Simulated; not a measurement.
# AsH₃+ (doublet): correlated methods under varied settings

What do other methods and options give for AsH₃+ (doublet) at this geometry, and how long do they take?

Program: an electronic-structure code, Gaussian basis. Level of theory: the settings change from run to run. These are calculated values, not measurements.

14 further runs of the same task are left out: 8 that didn't finish, 6 set aside as unsound or not needed. Runs told in other sessions of the task aren't counted.

### 1 The geometry

The geometry is a PBE0/def2-TZVP stationary point (not a proven minimum) of the parent state, kept for this charge and spin. No spin-orbit coupling is included. The filled d shell of As may be among the frozen orbitals whatever the setting's name suggests.

4 atoms, charge 1, spin multiplicity 2.

Atoms are counted from 1 here; the program's logs count them from 0.

Bond lengths: As1–H2 1.522 Å, As1–H3 1.522 Å, As1–H4 1.522 Å. Angles: H2–As1–H3 92.0°, H2–As1–H4 92.0°, H3–As1–H4 92.0°.

### 2 NEVPT4(SD)(7,4)/6-31G

File in.yaml:

```yaml
crystal:
  periodic: [false, false, false]
  atoms:
    - {symbol: As, position_ang: [0.000180, 0.000018, -0.032875]}
    - {symbol: H, position_ang: [1.259297, 0.013995, 0.821503]}
    - {symbol: H, position_ang: [-0.648855, 1.086822, 0.811601]}
    - {symbol: H, position_ang: [-0.623856, -1.102121, 0.810570]}
basis:
  gaussian: {orbitals: 6-31G}
total_charge: 1
magnetization: {spin_polarized: false, initial_magnetization: 1}
hamiltonian: {pseudopotentials: {relativity: scalar}}
correlation: {method: fic_nevpt4_sd, electrons: outside_noble_gas, active_space: {window: {electrons: 7, orbitals: 4}, states: [{multiplicity: 2, weights: [1, 1, 0.5, 0.5]}]}}
```

On the command line:

```
$ dft run in.yaml --threads 1 --pin off --events-out ev --progress --plain --max-ram 2393MiB
```

Output:

```text
Functional definition: HF
  name "HF"
  cite "Fock, Z. Phys. 61, 126 (1930) doi:10.1007/BF01340294"
  parent pbe
  exchange = exact_x
  correlation = 0
598 factors; integrals over basis functions are off by at most 3.6e-8 eV
mean field evaluation 1: about -61359.2804 eV, gradient 1.0e1 eV
mean field evaluation 2: about -61359.2825 eV, gradient 1.0e1 eV
mean field evaluation 4: about -61359.5464 eV, gradient 9.9e-1 eV
mean field evaluation 8: about -61359.5483 eV, gradient 2.0e-6 eV
mean field -61359.54833596 eV, -2254.9218103509 hartree, gradient 1.8e-6 eV, S^2 0.750000; 0 other end points of the search recorded, 0 dependent functions left out
reference -61359.54833596 eV, -2254.9218103509 hartree; 18, 17 occupied and 17, 18 virtual orbitals, 598 factors
state -61359.39811808 eV, -2254.9162899454 hartree
state -61356.09028748 eV, -2254.7947294132 hartree
state -61356.00435240 eV, -2254.7915713572 hartree
state -61346.55852849 eV, -2254.4444437312 hartree
state -61359.39811808 eV, -2254.9162899454 hartree; corrected -61361.55118829 eV, -2254.9954138164 hartree
state -61356.09028748 eV, -2254.7947294132 hartree; corrected -61358.51738650 eV, -2254.8839236568 hartree
state -61356.00435240 eV, -2254.7915713572 hartree; corrected -61358.51590497 eV, -2254.8838692118 hartree
state -61346.55852849 eV, -2254.4444437312 hartree; corrected -61353.50046891 eV, -2254.6995553364 hartree
WARN: the results are in doubt because the series of the state at -61346.55852849 eV, -2254.4444437312 hartree diverges, with the sixth order 1.85 times the fourth; more orbitals belong in the active space
Total energy: -61358.69225391 eV, -2254.8903499158 hartree
Relativity: scalar
In doubt: the series of the state at -61346.55852849 eV, -2254.4444437312 hartree diverges, with the sixth order 1.85 times the fourth; more orbitals belong in the active space
```

Wall time 1.1 s (1 thread of Arm Neoverse V1, shared host).

From the report: 3 determinants; active occupations (of the averaged states) 1.83, 1.83, 1.67, 1.67. Mind the lines of doubt at the end of the log.

### 3 CCSD(T) on UHF/def2-mTZVP

File in.yaml:

```yaml
crystal:
  periodic: [false, false, false]
  atoms:
    - {symbol: As, position_ang: [0.000180, 0.000018, -0.032875]}
    - {symbol: H, position_ang: [1.259297, 0.013995, 0.821503]}
    - {symbol: H, position_ang: [-0.648855, 1.086822, 0.811601]}
    - {symbol: H, position_ang: [-0.623856, -1.102121, 0.810570]}
basis:
  gaussian: {orbitals: def2-mTZVP}
total_charge: 1
magnetization: {spin_polarized: true, initial_magnetization: 1}
correlation: {method: ccsd_t, electrons: all}
output: {forces: true}
```

The command is unchanged.

Output (excerpt; [...] marks lines left out):

```text
Functional definition: HF
  name "HF"
  cite "Fock, Z. Phys. 61, 126 (1930) doi:10.1007/BF01340294"
  parent pbe
[...]
484 factors; integrals over basis functions are off by at most 5.1e-4 eV
[...]
mean field -60833.01597806 eV, -2235.5721030945 hartree, gradient 6.0e-7 eV, S^2 0.753343; 3 other end points of the search recorded, 0 dependent functions left out
determinant -60833.01597806 eV, -2235.5721030945 hartree, with singles and doubles -60841.23194165 eV, -2235.8740341874 hartree
determinant -60830.05975669 eV, -2235.4634639629 hartree, with singles and doubles -60838.46472380 eV, -2235.7723408070 hartree
determinant -60830.05548542 eV, -2235.4633069968 hartree, with singles and doubles -60838.49951300 eV, -2235.7736192865 hartree
reference -60833.01597806 eV, -2235.5721030945 hartree; 18, 17 occupied and 27, 28 virtual orbitals, 484 factors
second order -8.08641574 eV of doubles, -0.00000000 eV of singles
cycle   1  -8.21567240 eV  change    2.9e-4 eV  update   2.1e-4
[...]
cycle   6  -8.21572596 eV  change    2.6e-6 eV  update   1.1e-6
perturbative correction -0.22356144 eV, -0.0082157313 hartree
[...]
Total energy: -60841.45526546 eV, -2235.8822411861 hartree
Atom 0 at     0.000180     0.000018    -0.032875 Å, force    -0.015949    -0.001552     2.908229 eV/Å
Atom 1 at     1.259297     0.013995     0.821503 Å, force     0.735467     0.008854    -0.965403 eV/Å
Atom 2 at    -0.648855     1.086822     0.811601 Å, force    -0.366981     0.628695    -0.971115 eV/Å
Atom 3 at    -0.623856    -1.102121     0.810570 Å, force    -0.352537    -0.635997    -0.971711 eV/Å
Dipole moment:    -0.000550    -0.000053     0.100116 e Å
```

Run time: 31 s. Hardware: 1 thread of Arm Neoverse V1, shared host; peak memory 0.26 GiB.

From the report: ⟨S²⟩ of the determinant 0.753 (pure doublet: 0.75); correlation -8.4393 eV; T1 0.008; largest double amplitude 0.06.

### 4 CCSDT(Q)/B on UHF/cc-pVDZ

in.yaml, as its differences from that of step 3:

```diff
@@ -8,6 +8,6 @@
 basis:
-  gaussian: {orbitals: def2-mTZVP}
+  gaussian: {orbitals: cc-pVDZ, point_charges: [{charge: 0.50, position_ang: [5.879, -0.341, 0.576]}]}
 total_charge: 1
 magnetization: {spin_polarized: true, initial_magnetization: 1}
-correlation: {method: ccsd_t, electrons: all}
+correlation: {method: ccsdt_q_b, electrons: outside_noble_gas}
 output: {forces: true}
```

Launched as before.

Output (excerpt; [...] marks lines left out):

```text
Functional definition: HF
  name "HF"
  cite "Fock, Z. Phys. 61, 126 (1930) doi:10.1007/BF01340294"
  parent pbe
[...]
830 factors; integrals over basis functions are off by at most 2.0e-7 eV
[...]
mean field -60831.23966014 eV, -2235.5068246150 hartree, gradient 1.4e-6 eV, S^2 0.753759; 2 other end points of the search recorded, 0 dependent functions left out
determinant -60831.23966014 eV, -2235.5068246150 hartree, with singles and doubles -60834.68786394 eV, -2235.6335437674 hartree
determinant -60828.36534545 eV, -2235.4011954984 hartree, with singles and doubles -60831.93173198 eV, -2235.5322577860 hartree
determinant -60828.25669362 eV, -2235.3972026172 hartree, with singles and doubles -60831.81261019 eV, -2235.5278801411 hartree
14 core orbitals not correlated: weight in the atoms' cores, before any rotation towards them, 1.000 or more for the frozen orbitals, at most 0.000 for the correlated occupied ones
reference -60831.23966014 eV, -2235.5068246150 hartree; 4, 3 occupied and 24, 25 virtual orbitals, 830 factors
second order -2.72484439 eV of doubles, -0.00000000 eV of singles
cycle   1  -3.23710879 eV  change   -5.1e-1 eV  update   5.8e-2
[...]
cycle  16  -3.54339710 eV  change   -2.1e-7 eV  update   8.9e-8
perturbative correction -0.00148727 eV, -0.0000546560 hartree
[...]
Total energy: -60834.78454450 eV, -2235.6370967126 hartree
Atom 0 at     0.000180     0.000018    -0.032875 Å, force    -0.193578     0.007013     3.026680 eV/Å
Atom 1 at     1.259297     0.013995     0.821503 Å, force     0.629860     0.010725    -1.000827 eV/Å
Atom 2 at    -0.648855     1.086822     0.811601 Å, force    -0.324884     0.597238    -1.019691 eV/Å
Atom 3 at    -0.623856    -1.102121     0.810570 Å, force    -0.313130    -0.603042    -1.020457 eV/Å
Dipole moment:    -0.050072     0.002140     0.074853 e Å
```

Wall time 31 s (1 thread of Arm Neoverse V1, shared host); peak memory 0.41 GiB.

From the report: ⟨S²⟩ of the determinant 0.754 (pure doublet: 0.75); correlation -3.5449 eV; T1 0.011; largest double amplitude 0.06.

### 5 NEVPT4(SD)(7,4)/STO-3G

File in.yaml:

```yaml
crystal:
  periodic: [false, false, false]
  atoms:
    - {symbol: As, position_ang: [0.000180, 0.000018, -0.032875]}
    - {symbol: H, position_ang: [1.259297, 0.013995, 0.821503]}
    - {symbol: H, position_ang: [-0.648855, 1.086822, 0.811601]}
    - {symbol: H, position_ang: [-0.623856, -1.102121, 0.810570]}
basis:
  gaussian: {orbitals: STO-3G, fitting: {mean_field: def2-universal-jkfit}}
total_charge: 1
magnetization: {spin_polarized: false, initial_magnetization: 1}
hamiltonian: {pseudopotentials: {relativity: none}}
correlation: {method: fic_nevpt4_sd, electrons: outside_noble_gas, active_space: {window: {electrons: 7, orbitals: 4}}}
```

The command is unchanged.

Output:

```text
Functional definition: HF
  name "HF"
  cite "Fock, Z. Phys. 61, 126 (1930) doi:10.1007/BF01340294"
  parent pbe
  exchange = exact_x
  correlation = 0
320 factors; integrals over basis functions are off by at most 1.7e-2 eV
mean field evaluation 1: about -60157.0987 eV, gradient 3.5e0 eV
mean field evaluation 2: about -60157.2037 eV, gradient 7.9e-1 eV
mean field evaluation 4: about -60157.2099 eV, gradient 4.1e-5 eV
mean field -60157.20988394 eV, -2210.7366872136 hartree, gradient 1.3e-6 eV, S^2 0.750000; 0 other end points of the search recorded, 0 dependent functions left out
reference -60157.20988394 eV, -2210.7366872136 hartree; 18, 17 occupied and 3, 4 virtual orbitals, 320 factors
state -60157.20988394 eV, -2210.7366872136 hartree
state -60157.20988394 eV, -2210.7366872136 hartree; corrected -60158.63487735 eV, -2210.7890547553 hartree
Total energy: -60158.63487735 eV, -2210.7890547553 hartree
```

Wall time 0.34 s (1 thread of Arm Neoverse V1, shared host).

From the report: 3 determinants; active occupations 2.00, 2.00, 2.00, 1.00.

### 6 CCSDT(Q)/B on ROHF/def2-mTZVP

File in.yaml:

```yaml
crystal:
  periodic: [false, false, false]
  atoms:
    - {symbol: As, position_ang: [0.000180, 0.000018, -0.032875]}
    - {symbol: H, position_ang: [1.259297, 0.013995, 0.821503]}
    - {symbol: H, position_ang: [-0.648855, 1.086822, 0.811601]}
    - {symbol: H, position_ang: [-0.623856, -1.102121, 0.810570]}
basis:
  gaussian: {orbitals: def2-mTZVP}
total_charge: 1
magnetization: {spin_polarized: false, initial_magnetization: 1}
hamiltonian: {pseudopotentials: {relativity: scalar}}
correlation: {method: ccsdt_q_b, electrons: outside_noble_gas}
scf: {lower_state_search: off}
```

Launched as before.

Output (excerpt; [...] marks lines left out):

```text
Functional definition: HF
  name "HF"
  cite "Fock, Z. Phys. 61, 126 (1930) doi:10.1007/BF01340294"
  parent pbe
[...]
707 factors; integrals over basis functions are off by at most 1.4e-7 eV
[...]
mean field -61362.48725200 eV, -2255.0298135232 hartree, gradient 2.4e-6 eV, S^2 0.750000; 0 other end points of the search recorded, 0 dependent functions left out
14 core orbitals not correlated: weight in the atoms' cores, before any rotation towards them, 1.000 or more for the frozen orbitals, at most 0.000 for the correlated occupied ones
reference -61362.48725200 eV, -2255.0298135232 hartree; 4, 3 occupied and 27, 28 virtual orbitals, 707 factors
second order -2.40470734 eV of doubles, -0.03344644 eV of singles
cycle   1  -2.89212592 eV  change   -4.5e-1 eV  update   6.2e-2
[...]
cycle  14  -3.21420886 eV  change   -1.8e-7 eV  update   9.4e-8
perturbative correction -0.00053982 eV, -0.0000198381 hartree
Total energy: -61365.70200068 eV, -2255.1479533584 hartree
Relativity: scalar
Checks for a lower state left out: stability, starts, cluster_reference, orbital_swaps, neighbouring_geometries, increment
```

Wall time 9 s (1 thread of Arm Neoverse V1, shared host).

From the report: correlation -3.2147 eV; T1 0.016; largest double amplitude 0.06.

### 7 All runs side by side

 † marks a result that the program doubts.

```
                                                           level         correlated  functions  energy (eV)    time
NEVPT4(SD)(7,4)/6-31G (mean of several states, relativity set) †  outside noble gas         35  -61358.6923   1.1 s
                                       CCSD(T) on UHF/def2-mTZVP                all         45  -60841.4553    31 s
               CCSDT(Q)/B on UHF/cc-pVDZ (beside a point charge)  outside noble gas         42  -60834.7845    31 s
                                          NEVPT4(SD)(7,4)/STO-3G  outside noble gas         21  -60158.6349  0.34 s
                  CCSDT(Q)/B on ROHF/def2-mTZVP (relativity set)  outside noble gas         45  -61365.7020     9 s
```

### 8 Results

| quantity | value |
| --- | --- |
| runs | 5 |
| quickest | NEVPT4(SD)(7,4)/STO-3G, 0.34 s |
| slowest | CCSDT(Q)/B on UHF/cc-pVDZ (beside a point charge), 31 s |

CCSDT(Q)/B on UHF/cc-pVDZ (beside a point charge) took 91 times as long as NEVPT4(SD)(7,4)/STO-3G; the jobs differ in more than the method.
